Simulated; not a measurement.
Crystal: ZrNbB2.

```
Nb Zr B
1.0
     3.19297    0.00000    0.00000
     0.00000    1.71343    4.59196
     0.00000   -1.71343    4.59196
Nb Zr B
1 1 2
Direct
  0.50000 0.86177 0.86177
  0.00000 0.14837 0.14837
  0.00000 0.44188 0.44188
  0.50000 0.54797 0.54797
```

The cell comes from a database or a generator and needn't be the stable form of this composition.

```yaml
Program: an electronic-structure code
Task: single point
Functional: PBEsol
Potentials_or_basis: built-in PAW
Cutoff: "420 eV (not typed: the program's choice for these potentials)"
k_mesh: 8 × 8 × 8
Occupations: fermi-dirac, width 0.05 eV
Spin: no spin polarisation
```

On this cell: pressure -6.5 GPa; largest force 0.080 eV/Å; band gap on the k mesh none (metal or under the smearing width).

The same run follows on a disturbed copy (atoms moved at random, drawn with an rms of 0.05 Å):

```
Nb Zr B
1.0
     3.19297    0.00000    0.00000
     0.00000    1.71343    4.59196
     0.00000   -1.71343    4.59196
Nb Zr B
1 1 2
Direct
  0.50302 0.86897 0.85667
  0.99141 0.13659 0.15665
  0.01166 0.45991 0.43862
  0.49463 0.55316 0.54569
```

Problem. What does the disturbed cell give?

Solution. The energy (extrapolated to zero smearing) moves by +17.3 meV/atom; pressure -5.5 GPa; largest force 1.013 eV/Å; band gap on the k mesh none (metal or under the smearing width).

Forces in eV/Å, atoms in the order of the input:
```
Nb  -0.117 -0.131  0.068
Zr   0.361  0.720  0.614
B   -0.557 -0.388 -0.749
B    0.312 -0.201  0.067
```

Stress tensor (GPa, compression positive):
```
-5.79  0.15  0.86
 0.15 -6.25  1.46
 0.86  1.46 -4.60
```

Caveats: the PAW data sets come from PBE, with cores solved anew for the run's functional, which leaves a small shift of forces and pressure.

Run times: of two timed runs behind this (PBEsol single point; inputs of 4 atoms), the shorter took 5.4 s of wall time and the longer 18 s, on one thread of Intel Xeon at 2.3 GHz. Launch command: `dft run input.yaml --threads 1 --pin off --max-ram 3584MiB --backend cpu --events-out ev --progress --plain --runs-dir out`. The hosts were shared with other jobs. The program was a development build.
